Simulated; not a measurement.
# AlC5: from a guess to a relaxed structure, part 2 of 4

Aim: relax a trial structure of AlC5 and see where it ends.

DFT PBE, scalar-relativistic, plane waves, PAW. The steps go on from the part before.

### 4 Rough relaxation on the coarse mesh

Contents of input.yaml:

```yaml
crystal:
  lattice:
    - [5.14933618, 0.0, 0.0]
    - [-2.57466809, 4.45945594, 0.0]
    - [0.0, 0.0, 4.62716396]
  atoms:
    - { symbol: Al, position: [0.0, 0.0, 0.5] }
    - { symbol: C, position: [0.0, 0.638336, 0.0] }
    - { symbol: C, position: [0.638336, 0.0, 0.0] }
    - { symbol: C, position: [0.361664, 0.361664, 0.0] }
    - { symbol: C, position: [0.66666667, 0.33333333, 0.5] }
    - { symbol: C, position: [0.33333333, 0.66666667, 0.5] }
basis:
  ecutwfc: 420
kpoints:
  mp_grid: { grid: [6, 6, 4] }
hamiltonian:
  xc: pbe
scf:
  occupations: { method: gaussian, width: 0.1 }
  lower_state_search: "off"
output:
  forces: true
  stress: true
  eigenvalues: true
relax:
  adjacent_minimum: "off"
  f_tol: 0.04
  max_steps: 70
  cell: { stress_tol: 0.4 }
```

Started as:

```
$ dft run input.yaml --threads 1 --pin off --max-ram 2560MiB --backend cpu --events-out ev --progress --plain --runs-dir out
```

Standard output:

```text
Warning: RAYON_NUM_THREADS=1 ignored (pool sized by the plan → 1); use --threads N
Engine: dft, aarch64-unknown-linux-gnu
Pseudopotentials: kind: paw
Pseudopotential: Al, paw, valence charge 3, recommended cutoff 420 eV (normal), Al.paw
Pseudopotential: C, paw, valence charge 4, recommended cutoff 420 eV (normal), C.paw
Functional definition: PBE
  parameter kappa = 0.804
  parameter beta = 0.06672455060314922
  exchange = pbe_x(kappa = kappa, mu = beta*pi^2/3)
  correlation = pbe_c(beta = beta)
Crystal: 6 atoms, lattice volume = 106.255 Å³
Basis set: ecut = 420 eV, 2085 PW (Γ), exchange–correlation on 72×72×64 points (8 copies of the dense FFT grid, shifted against one another)
Bands: 18, of which v1, the nominal top of the filled ones, is band 12 counted from 1 (11 counted from 0)
Symmetry: 12 space group operations
Space group: P-62m (ITA 189), of the structure as read, at distance tolerance 4.7e-5 Å
k-points: 21 of 144 (time reversal used)
Non-local potential: Al, projectors of the file, l = 0: 2, l = 1: 2, l = 2: 1
Non-local potential: C, projectors of the file, l = 0: 2, l = 1: 2, l = 2: 1
PAW form: soft (Blöchl's): semilocal exchange-correlation on the pseudo side does not see the compensation charge
PAW one-centre angular grid: Al, 110 points (default); XC on 64 Gauss nodes
PAW one-centre angular grid: C, 110 points (default); XC on 64 Gauss nodes
Initial density: superposition of atomic densities (neutral atoms: chi_scale 0, normalization atom), corrected by the library's trained network
Initial wavefunctions: pseudopotential atomic-orbital guess
Functional: x = pbe(κ = 0.804, μ = 0.2195149727645171), c = pbe(β = 0.06672455060314922)
SCF iter   1: F=—  HF=-1762.981508 eV  |F-HF|=—  |Δ(HF+E_count)|=         —  Δρ=3.02e-3  dr2=2.27e-2  ethr=1.77e-3  ⟨swp⟩=5.9  Hψ=1662  notcnv=0
preconditioner: auto → Kerker (q_TF=auto, 2.114 Å⁻¹)  [metal: Δε(μ)=0.055 eV  Ē_g=5.775 eV  σ=0.100 eV  W_gap=0.30  n_scr=20 (ndim 8)  ℏωp=17.3 eV  f_vac=0.000  D(μ)=5.46/eV (n_scr^D=46)]
SCF iter   2: F=—  HF=-1762.980243 eV  |F-HF|=—  |Δ(HF+E_count)|=   1.26e-3  Δρ=1.51e-3  dr2=6.20e-3  ethr=9.86e-5  ⟨swp⟩=1.0  Hψ=546  notcnv=0
SCF iter   3: F=—  HF=-1762.979835 eV  |F-HF|=—  |Δ(HF+E_count)|=   4.09e-4  Δρ=3.03e-4  dr2=1.83e-4  ethr=2.70e-5  ⟨swp⟩=2.1  Hψ=492  notcnv=0
SCF iter   4: F=—  HF=-1762.979820 eV  |F-HF|=—  |Δ(HF+E_count)|=   1.48e-5  Δρ=6.54e-5  dr2=9.28e-6  ethr=7.98e-7  ⟨swp⟩=2.4  Hψ=560  notcnv=0
SCF iter   5: F=—  HF=-1762.979887 eV  |F-HF|=—  |Δ(HF+E_count)|=   6.75e-5  Δρ=1.87e-5  dr2=4.49e-7  ethr=4.03e-8  ⟨swp⟩=2.3  Hψ=555  notcnv=0
SCF iter   6: F=-1762.979888 eV  HF=-1762.979888 eV  |F-HF|=1.73e-8  |Δ(HF+E_count)|=   2.19e-7  Δρ=3.90e-6  dr2=3.25e-8  ethr=4.35e-10  ⟨swp⟩=6.3  Hψ=1703  notcnv=0
SCF 1 converged in 6 iterations: F = -1762.979888 eV  dr2 = 3.25e-8
relax step   1: F+E_penalty+E_count = -1762.97988766 eV  Δ(F+E_penalty+E_count) = +0.000e0 eV  max|allowed force component| = 1.512e-1 eV/Å  Δτ_max = 0.0000 Å  P = -24.293 GPa  Ω = 106.255 Å³  (6 SCF iters, dr2 threshold 1.00e-7 eV, accepted)
Crystal: 6 atoms, lattice volume = 92.047 Å³
Basis set: ecut = 420 eV, 1785 PW (Γ), exchange–correlation on 72×72×64 points (8 copies of the dense FFT grid, shifted against one another)
Initial density: handed on by an earlier stage of this run
Initial wavefunctions: those handed on with the density
iter 1 solved again at ethr=7.50e-5 eV; its pass at ethr=3.10e-3 eV (dr2=1.73e-2 eV) is discarded
SCF iter   1: F=—  HF=-1765.291960 eV  |F-HF|=—  |Δ(HF+E_count)|=         —  Δρ=4.03e-3  dr2=1.73e-2  ethr=7.50e-5  ⟨swp⟩=1.0  Hψ=2631  notcnv=0
preconditioner: auto → Kerker (q_TF=auto, 2.165 Å⁻¹)  [metal: Δε(μ)=0.030 eV  Ē_g=6.187 eV  σ=0.100 eV  W_gap=0.17  n_scr=20 (ndim 8)  ℏωp=18.6 eV  f_vac=0.000  D(μ)=5.41/eV (n_scr^D=58)]
SCF iter   2: F=—  HF=-1765.289368 eV  |F-HF|=—  |Δ(HF+E_count)|=   2.59e-3  Δρ=2.27e-3  dr2=6.37e-3  ethr=7.50e-5  ⟨swp⟩=1.0  Hψ=378  notcnv=0
SCF iter   3: F=—  HF=-1765.287700 eV  |F-HF|=—  |Δ(HF+E_count)|=   1.67e-3  Δρ=4.14e-4  dr2=1.66e-4  ethr=2.77e-5  ⟨swp⟩=2.5  Hψ=587  notcnv=0
SCF iter   4: F=—  HF=-1765.287664 eV  |F-HF|=—  |Δ(HF+E_count)|=   3.61e-5  Δρ=5.33e-5  dr2=2.00e-6  ethr=7.22e-7  ⟨swp⟩=2.4  Hψ=538  notcnv=0
iter 5 did not close the SCF: its close was put off for the readings that it lacked (scf_convergence_deferred on its scf_iter line)
SCF iter   5: F=-1765.287665 eV  HF=-1765.287665 eV  |F-HF|=2.12e-8  |Δ(HF+E_count)|=   4.00e-7  Δρ=1.16e-5  dr2=1.53e-7  ethr=8.70e-9  ⟨swp⟩=2.3  Hψ=613  notcnv=0
SCF iter   6: F=-1765.287665 eV  HF=-1765.287665 eV  |F-HF|=1.51e-9  |Δ(HF+E_count)|=   2.23e-8  Δρ=2.50e-6  dr2=9.13e-9  ethr=6.66e-10  ⟨swp⟩=2.0  Hψ=1192  notcnv=0
the search or the solves at the SCF's close seem to have found levels that the self-consistency loop had missed (the run counts 1). By its estimate they hold under 1e-12 electrons; where the run keeps them, the occupations were computed again with them
SCF 2 converged in 6 iterations: F = -1765.287665 eV  dr2 = 9.13e-9
relax step   2: F+E_penalty+E_count = -1765.28766462 eV  Δ(F+E_penalty+E_count) = -2.308e0 eV  max|allowed force component| = 9.941e-2 eV/Å  Δτ_max = 0.0094 Å  P = -27.084 GPa  Ω = 92.047 Å³  energy of the carried Pulay correction = +2.127e-2 eV  (6 SCF iters, dr2 threshold 6.00e-7 eV, accepted)
Crystal: 6 atoms, lattice volume = 79.319 Å³
Basis set: ecut = 420 eV, 1531 PW (Γ), exchange–correlation on 72×72×64 points (8 copies of the dense FFT grid, shifted against one another)
iter 1 solved again at ethr=1.00e-4 eV; its pass at ethr=3.10e-3 eV (dr2=2.31e-2 eV) is discarded
SCF iter   1: F=—  HF=-1767.543929 eV  |F-HF|=—  |Δ(HF+E_count)|=         —  Δρ=5.37e-3  dr2=2.32e-2  ethr=1.00e-4  ⟨swp⟩=1.0  Hψ=2582  notcnv=0
preconditioner: auto → Kerker (q_TF=auto, 2.220 Å⁻¹)  [metal: Δε(μ)=0.019 eV  Ē_g=6.746 eV  σ=0.100 eV  W_gap=0.11  n_scr=20 (ndim 8)  ℏωp=20.0 eV  f_vac=0.000  D(μ)=4.91/eV (n_scr^D=46)]
SCF iter   2: F=—  HF=-1767.539653 eV  |F-HF|=—  |Δ(HF+E_count)|=   4.28e-3  Δρ=2.91e-3  dr2=7.79e-3  ethr=1.00e-4  ⟨swp⟩=1.0  Hψ=378  notcnv=0
SCF iter   3: F=—  HF=-1767.537410 eV  |F-HF|=—  |Δ(HF+E_count)|=   2.24e-3  Δρ=5.19e-4  dr2=2.05e-4  ethr=3.39e-5  ⟨swp⟩=2.6  Hψ=616  notcnv=0
SCF iter   4: F=—  HF=-1767.537338 eV  |F-HF|=—  |Δ(HF+E_count)|=   7.23e-5  Δρ=6.43e-5  dr2=2.53e-6  ethr=8.90e-7  ⟨swp⟩=2.5  Hψ=552  notcnv=0
iter 5 did not close the SCF: its close was put off for the readings that it lacked (scf_convergence_deferred on its scf_iter line)
SCF iter   5: F=-1767.537338 eV  HF=-1767.537338 eV  |F-HF|=5.98e-10  |Δ(HF+E_count)|=   4.41e-8  Δρ=1.24e-5  dr2=1.16e-7  ethr=1.10e-8  ⟨swp⟩=2.4  Hψ=592  notcnv=0
SCF iter   6: F=-1767.537338 eV  HF=-1767.537338 eV  |F-HF|=7.96e-10  |Δ(HF+E_count)|=   2.38e-8  Δρ=2.35e-6  dr2=5.45e-9  ethr=5.06e-10  ⟨swp⟩=2.0  Hψ=1200  notcnv=0
the search or the solves at the SCF's close seem to have found levels that the self-consistency loop had missed (the run counts 2). By its estimate they hold under 1e-12 electrons; where the run keeps them, the occupations were computed again with them
SCF 3 converged in 6 iterations: F = -1767.537338 eV  dr2 = 5.45e-9
relax step   3: F+E_penalty+E_count = -1767.53733779 eV  Δ(F+E_penalty+E_count) = -2.250e0 eV  max|allowed force component| = 5.219e-3 eV/Å  Δτ_max = 0.0062 Å  P = -28.537 GPa  Ω = 79.319 Å³  energy of the carried Pulay correction = +4.309e-2 eV  (6 SCF iters, dr2 threshold 6.00e-7 eV, accepted)
[... from here on, the SCF cycles and remarks between the steps are left out ...]
relax step   4: F+E_penalty+E_count = -1769.51173939 eV  Δ(F+E_penalty+E_count) = -1.974e0 eV  max|allowed force component| = 2.210e-2 eV/Å  Δτ_max = 0.0049 Å  P = -27.140 GPa  Ω = 68.246 Å³  energy of the carried Pulay correction = +6.468e-2 eV  (6 SCF iters, dr2 threshold 6.00e-7 eV, accepted)
relax step   5: F+E_penalty+E_count = -1771.07868765 eV  Δ(F+E_penalty+E_count) = -1.567e0 eV  max|allowed force component| = 7.741e-2 eV/Å  Δτ_max = 0.0021 Å  P = -21.634 GPa  Ω = 58.372 Å³  energy of the carried Pulay correction = +8.633e-2 eV  (6 SCF iters, dr2 threshold 6.00e-7 eV, accepted)
relax step   6: F+E_penalty+E_count = -1771.96782801 eV  Δ(F+E_penalty+E_count) = -8.891e-1 eV  max|allowed force component| = 2.242e-1 eV/Å  Δτ_max = 0.1522 Å  P = -4.304 GPa  Ω = 48.920 Å³  energy of the carried Pulay correction = +1.095e-1 eV  (6 SCF iters, dr2 threshold 6.00e-7 eV, accepted)
relax step   7: F+E_penalty+E_count = -1772.12880287 eV  Δ(F+E_penalty+E_count) = -1.610e-1 eV  max|allowed force component| = 7.822e-2 eV/Å  Δτ_max = 0.0258 Å  P = +10.660 GPa  Ω = 45.040 Å³  energy of the carried Pulay correction = +1.197e-1 eV  (6 SCF iters, dr2 threshold 6.00e-7 eV, accepted)
relax step   8: F+E_penalty+E_count = -1772.16936863 eV  Δ(F+E_penalty+E_count) = -4.057e-2 eV  max|allowed force component| = 5.777e-2 eV/Å  Δτ_max = 0.0407 Å  P = -1.206 GPa  Ω = 47.819 Å³  energy of the carried Pulay correction = +1.124e-1 eV  (6 SCF iters, dr2 threshold 6.00e-7 eV, accepted)
relax step   9: F+E_penalty+E_count = -1772.21173288 eV  Δ(F+E_penalty+E_count) = -4.236e-2 eV  max|allowed force component| = 4.336e-2 eV/Å  Δτ_max = 0.0315 Å  P = +0.213 GPa  Ω = 47.821 Å³  energy of the carried Pulay correction = +1.124e-1 eV  (6 SCF iters, dr2 threshold 6.00e-7 eV, accepted)
relax step  10: F+E_penalty+E_count = -1772.21137440 eV  Δ(F+E_penalty+E_count) = +3.585e-4 eV  max|allowed force component| = 3.060e-2 eV/Å  Δτ_max = 0.0162 Å  P = -0.078 GPa  Ω = 47.762 Å³  energy of the carried Pulay correction = +1.125e-1 eV  (6 SCF iters, dr2 threshold 6.00e-7 eV, rejected (line search))
relax step  11: F+E_penalty+E_count = -1772.21292049 eV  Δ(F+E_penalty+E_count) = -1.188e-3 eV  max|allowed force component| = 5.360e-3 eV/Å  Δτ_max = 0.0134 Å  P = +0.062 GPa  Ω = 47.840 Å³  energy of the carried Pulay correction = +1.123e-1 eV  (6 SCF iters, accepted)
relax step  12: F+E_penalty+E_count = -1772.21339249 eV  Δ(F+E_penalty+E_count) = -4.720e-4 eV  max|allowed force component| = 4.899e-3 eV/Å  Δτ_max = 0.0013 Å  P = -0.040 GPa  Ω = 47.814 Å³  energy of the carried Pulay correction = +1.124e-1 eV  (6 SCF iters, dr2 threshold 6.00e-7 eV, accepted)
relax step  13: F+E_penalty+E_count = -1772.20043548 eV  Δ(F+E_penalty+E_count) = +1.296e-2 eV  max|allowed force component| = 5.357e-3 eV/Å  Δτ_max = 0.0000 Å  P = -0.454 GPa  Ω = 47.814 Å³  stress off target by 6.08e-1 GPa  SCF on the basis re-selected at this cell (its energy is not comparable with the rows above)  (6 SCF iters)
relax step  14: F+E_penalty+E_count = -1772.20095163 eV  Δ(F+E_penalty+E_count) = -5.161e-4 eV  max|allowed force component| = 9.353e-3 eV/Å  Δτ_max = 0.0027 Å  P = +0.924 GPa  Ω = 47.422 Å³  energy of the carried Pulay correction = +1.113e-3 eV  (6 SCF iters, dr2 threshold 6.00e-7 eV, rejected (line search))
relax step  15: F+E_penalty+E_count = -1772.20099241 eV  Δ(F+E_penalty+E_count) = -5.569e-4 eV  max|allowed force component| = 3.715e-4 eV/Å  Δτ_max = 0.0010 Å  P = -0.003 GPa  Ω = 47.691 Å³  energy of the carried Pulay correction = +3.441e-4 eV  (6 SCF iters, accepted)
iter 1 solved again at ethr=4.25e-9 eV; its pass at ethr=3.10e-3 eV (dr2=9.77e-7 eV) is discarded
SCF iter   1: F=—  HF=-1772.200725 eV  |F-HF|=—  |Δ(HF+E_count)|=         —  Δρ=1.24e-5  dr2=1.72e-8  ethr=4.25e-9  ⟨swp⟩=3.2  Hψ=3011  notcnv=0
preconditioner: auto → none  [metal: Δε(μ)=0.108 eV  Ē_g=9.444 eV  σ=0.100 eV  W_gap=0.47  n_scr=8 (ndim 8)  ℏωp=25.8 eV  f_vac=0.000  D(μ)=3.04/eV (n_scr^D=28)]
SCF iter   2: F=—  HF=-1772.200691 eV  |F-HF|=—  |Δ(HF+E_count)|=   3.40e-5  Δρ=6.14e-6  dr2=5.52e-9  ethr=7.47e-11  ⟨swp⟩=2.0  Hψ=627  notcnv=0
iter 3 did not close the SCF: its close was put off for the readings that it lacked (scf_convergence_deferred on its scf_iter line)
SCF iter   3: F=-1772.200691 eV  HF=-1772.200691 eV  |F-HF|=2.62e-9  |Δ(HF+E_count)|=   4.27e-9  Δρ=3.50e-6  dr2=1.00e-9  ethr=2.40e-11  ⟨swp⟩=2.6  Hψ=574  notcnv=0
iter 4 did not close the SCF: its close was put off for the readings that it lacked (scf_convergence_deferred on its scf_iter line)
SCF iter   4: F=-1772.200691 eV  HF=-1772.200691 eV  |F-HF|=3.71e-11  |Δ(HF+E_count)|=   2.83e-9  Δρ=3.90e-7  dr2=6.95e-11  ethr=4.35e-12  ⟨swp⟩=2.0  Hψ=621  notcnv=0
iter 5 did not close the SCF: its close was put off for the readings that it lacked (scf_convergence_deferred on its scf_iter line)
SCF iter   5: F=-1772.200691 eV  HF=-1772.200691 eV  |F-HF|=1.11e-11  |Δ(HF+E_count)|=  1.07e-11  Δρ=1.55e-7  dr2=1.83e-11  ethr=1.00e-12  ⟨swp⟩=1.0  Hψ=378  notcnv=0
iter 6 did not close the SCF: its close was put off for the readings that it lacked (scf_convergence_deferred on its scf_iter line)
SCF iter   6: F=-1772.200691 eV  HF=-1772.200691 eV  |F-HF|=4.55e-13  |Δ(HF+E_count)|=  4.32e-12  Δρ=3.47e-8  dr2=5.70e-13  ethr=1.00e-12  ⟨swp⟩=1.0  Hψ=378  notcnv=0
SCF iter   7: F=-1772.200691 eV  HF=-1772.200691 eV  |F-HF|=2.27e-13  |Δ(HF+E_count)|=    0.00e0  Δρ=5.19e-9  dr2=1.97e-14  ethr=1.00e-12  ⟨swp⟩=1.4  Hψ=890  notcnv=0
SCF 16 converged in 7 iterations: F = -1772.200691 eV  dr2 = 1.97e-14
relax step  16: F+E_penalty+E_count = -1772.20069133 eV  Δ(F+E_penalty+E_count) = +3.011e-4 eV  max|allowed force component| = 4.232e-4 eV/Å  Δτ_max = 0.0000 Å  P = -0.012 GPa  Ω = 47.691 Å³  stress off target by 1.68e-2 GPa  SCF on the basis re-selected at this cell (its energy is not comparable with the rows above)  (7 SCF iters)
basis re-selected at this cell: Δ(F+E_penalty+E_count) = +3.011e-4 eV, ΔP = -0.009 GPa vs the last step (what re-selecting the basis moved, of the pressure what is left beyond the Pulay correction that the steps carried, after the strain that the cell walked since its last selection, with what the two solves' SCF thresholds leave and, on support functions, any second-order correction that the steps lacked; it is no measure of the basis error at this ecutwfc). This SCF's stress stands 1.68e-2 GPa from its target on what of the cell is left free (relax.cell.stress_tol is 4.00e-1 GPa) and its largest allowed force component is 4.23e-4 eV/Å (relax.f_tol is 4.00e-2 eV/Å): within both
SCF converged after 7 iterations
Free energy (F): -1772.200691 eV
Harris-Foulkes:  -1772.200691 eV  (|F-HF|=2.27e-13)
Internal energy: -1772.185473 eV  (E = F + TS)
E sigma→0 (E₀):  -1772.193082 eV
Entropy (-TS):   -0.015218 eV (-2.536 meV/atom)
Fermi energy:    10.628972 eV
--- Per-component energies (eV) ---
  E_band       = 87.520671
  E_kinetic    = 424.091796
  E_local      = -268.473032  (includes V_loc(G=0)·N_el)
  E_nonlocal   = 151.195215
  E_hartree    = 62.248876
  E_xc         = -273.509100
  E_vxc        = -318.264691  (∫ρ·V_xc dr)
  E_paw        = -954.467321  (= ΣΔE_a)
  E_vpaw       = -25.526378  (= ΣTr[D̂ρ^β])
  E_aug_tail   = 0.000007  (compensation charges beyond the density's cutoff)
  E_ewald      = -913.271915
  E_smearing   = -0.015218  (= −TS)
  E_closure    = 0.000000  (closes the sum)
  Σ components = -1772.200691   (vs F -1772.200691, Δ=0.00e0)
--- Forces (eV/Å), atoms counted from 1 ---
  atom   1  Al    -0.00000000     0.00000000     0.00000000
  atom   2  C      0.00021162    -0.00036654    -0.00000000
  atom   3  C     -0.00042324     0.00000000     0.00000000
  atom   4  C      0.00021162     0.00036654     0.00000000
  atom   5  C     -0.00000000     0.00000000     0.00000000
  atom   6  C      0.00000000     0.00000000     0.00000000
  max |Σ_I F_I| component: 2.06e-16 eV/Å
--- Stress (GPa, compression-positive) ---
       -0.010108       0.000000       0.000000
        0.000000      -0.010108      -0.000000
        0.000000      -0.000000      -0.016770
  P = ⅓ Tr σ = -0.0123 GPa (-0.123 kbar)
--- Band table (eV; the first three rows and the last of 21) ---
  k-point 0: bands = ["-7.2679", "0.8209", "2.1454", "2.3287", "3.0085", "3.0085", "5.3577", "5.3577", "7.9352", "8.5538", "9.6333", "9.6333", "11.1172", "11.1172", "11.1381", "11.7589", "11.7589", "16.0220"]
  k-point 1: bands = ["-6.7149", "-2.2412", "2.6374", "3.4887", "3.4887", "5.7502", "5.7502", "6.1234", "6.4535", "7.4749", "7.4749", "8.3419", "10.0127", "10.0127", "13.3900", "13.9903", "13.9903", "14.0990"]
  k-point 2: bands = ["-5.3711", "-4.6437", "3.8723", "4.3717", "4.6149", "4.6149", "5.2501", "5.2501", "6.7455", "6.7455", "8.4764", "8.6636", "8.6636", "10.3867", "11.8259", "14.6377", "14.9984", "15.5324"]
  k-point 20: bands = ["-2.2928", "-2.2928", "-1.6961", "-1.6961", "0.0313", "1.8345", "8.5800", "8.5800", "9.5924", "9.5924", "9.6739", "12.3251", "13.1997", "13.1997", "13.2247", "13.2247", "14.8015", "15.4778"]
--- Relaxed structure (14 steps of the walk, 12 accepted, 2 SCFs on fresh bases) ---
  F+E_penalty+E_count = -1772.20069133 eV   max|allowed force component| = 4.232e-4 eV/Å   (the final SCF, on the basis selected at the relaxed cell)
  cell:  # Å, volume = 47.6913 Å³
    - [3.8283544318416003, 3.568243311900658e-33, 1.744862255208146e-34]
    - [-1.9141772159208001, 3.315452192665567, -3.667935864778604e-17]
    - [1.5679232165693947e-34, -3.80587696366381e-17, 3.757373052306122]
  atoms:
    - { symbol: Al, position: [4.59161961362699e-19, -8.104143842695845e-21, 0.5] }
    - { symbol: C, position: [5.551115123125783e-17, 0.615260980580768, -4.1149829828397907e-19] }
    - { symbol: C, position: [0.6152609805807678, -8.104143842695462e-21, 7.937855244437897e-35] }
    - { symbol: C, position: [0.38473901941923205, 0.38473901941923205, 4.114982982839783e-19] }
    - { symbol: C, position: [0.6666666666666666, 0.3333333333333333, 0.5] }
    - { symbol: C, position: [0.3333333333333333, 0.6666666666666666, 0.5] }
```

It took 61 s on 1 thread of Arm Neoverse V1, shared host; peak memory 0.36 GiB.

Step by step:

```csv
step,energy from step 1 (eV/cell),largest force component (eV/Å),pressure (GPa),volume (Å³)
1,0.0000,0.1512,-24.29,106.25
2,-2.3078,0.0994,-27.08,92.05
3,-4.5575,0.0052,-28.54,79.32
4,-6.5319,0.0221,-27.14,68.25
5,-8.0988,0.0774,-21.63,58.37
6,-8.9879,0.2242,-4.30,48.92
7,-9.1489,0.0782,10.66,45.04
8,-9.1895,0.0578,-1.21,47.82
9,-9.2318,0.0434,0.21,47.82
10,-9.2315,0.0306,-0.08,47.76
11,-9.2330,0.0054,0.06,47.84
12,-9.2335,0.0049,-0.04,47.81
13,-9.2205,0.0054,-0.45,47.81
14,-9.2211,0.0094,0.92,47.42
15,-9.2211,0.0004,0.00,47.69
16,-9.2208,0.0004,-0.01,47.69
```

Step 1 is the start. Steps 13, 16 each repeat the geometry before them on a plane-wave basis chosen anew, so the energy can jump there without any move. Steps 10, 14 were tried and not accepted.

|  | before | after | change |
| --- | --- | --- | --- |
| a (Å) | 5.149 | 3.828 | -25.7 % |
| b (Å) | 5.149 | 3.828 | -25.7 % |
| c (Å) | 4.627 | 3.757 | -18.8 % |
| volume (Å³/atom) | 17.71 | 7.95 | -55.1 % |
| shortest distance (Å) | 2.841 | 2.061 | -27.4 % |
| space group (0.01 Å) | P-62m | P-62m | same |

The run keeps the 12 symmetry operations of the start, so it could not have lowered the symmetry.

### 5 Spin check on a coarse mesh

Contents of input.yaml:

```yaml
crystal:
  lattice:
    - [3.8283544318, 0.0, 0.0]
    - [-1.9141772159, 3.3154521927, 0.0]
    - [0.0, 0.0, 3.7573730523]
  atoms:
    - { symbol: Al, position: [0.0, 0.0, 0.5] }
    - { symbol: C, position: [0.0, 0.6152609806, 0.0], spin: 1.0 }
    - { symbol: C, position: [0.6152609806, 0.0, 0.0], spin: 1.0 }
    - { symbol: C, position: [0.3847390194, 0.3847390194, 0.0], spin: 1.0 }
    - { symbol: C, position: [0.6666666667, 0.3333333333, 0.5], spin: 1.0 }
    - { symbol: C, position: [0.3333333333, 0.6666666667, 0.5], spin: 1.0 }
basis:
  ecutwfc: 420
kpoints:
  mp_grid: { grid: [6, 6, 4] }
hamiltonian:
  xc: pbe
scf:
  occupations: { method: gaussian, width: 0.1 }
  lower_state_search: "off"
output:
  forces: true
  stress: true
  eigenvalues: true
  populations: true
magnetization:
  spin_polarized: true
```

Started as:

```
$ dft run input.yaml --threads 1 --pin off --max-ram 2560MiB --backend cpu --events-out ev --progress --plain --runs-dir out
```

Standard output, shortened:

```text
[...]
SCF converged after 17 iterations
Magnetization: -0.0000 μB (11.5000 up, 11.5000 down)
Absolute magnetization: 0.0000 μB (∫|ρ↑−ρ↓|, with the PAW one-centre terms)
Spin contamination: 0.0000 ħ² per cell (⟨S²⟩ above its minimum at these occupations)
[...]
--- Löwdin populations: 6 sites ---
  site symbol       q [e]    m [muB]
     0     Al      2.0972     0.0000
     1      C      4.1082    -0.0000
     2      C      4.1082    -0.0000
     3      C      4.1082    -0.0000
     4      C      4.2019     0.0000
     5      C      4.2019     0.0000
  spilling = 0.007586 (of n_electrons = 23.000000)
```

It took 8.6 s on 1 thread of Arm Neoverse V1, shared host; peak memory 0.3 GiB.

By site:

```
atom  Löwdin electrons
 Al1              2.10
  C2              4.11
  C3              4.11
  C4              4.11
  C5              4.20
  C6              4.20
```

The Löwdin counts miss 0.18 of the 23 electrons, which the atomic orbitals do not span, so they are no charges.

The same cell is solved with trial moments on C. The largest site moment that stays is 0.00 μB and the cell's total 0.00 μB. The workflow keeps spin only above 0.25 μB on a site, so the next run goes without spin.

(Continued in part 3 of 4.)
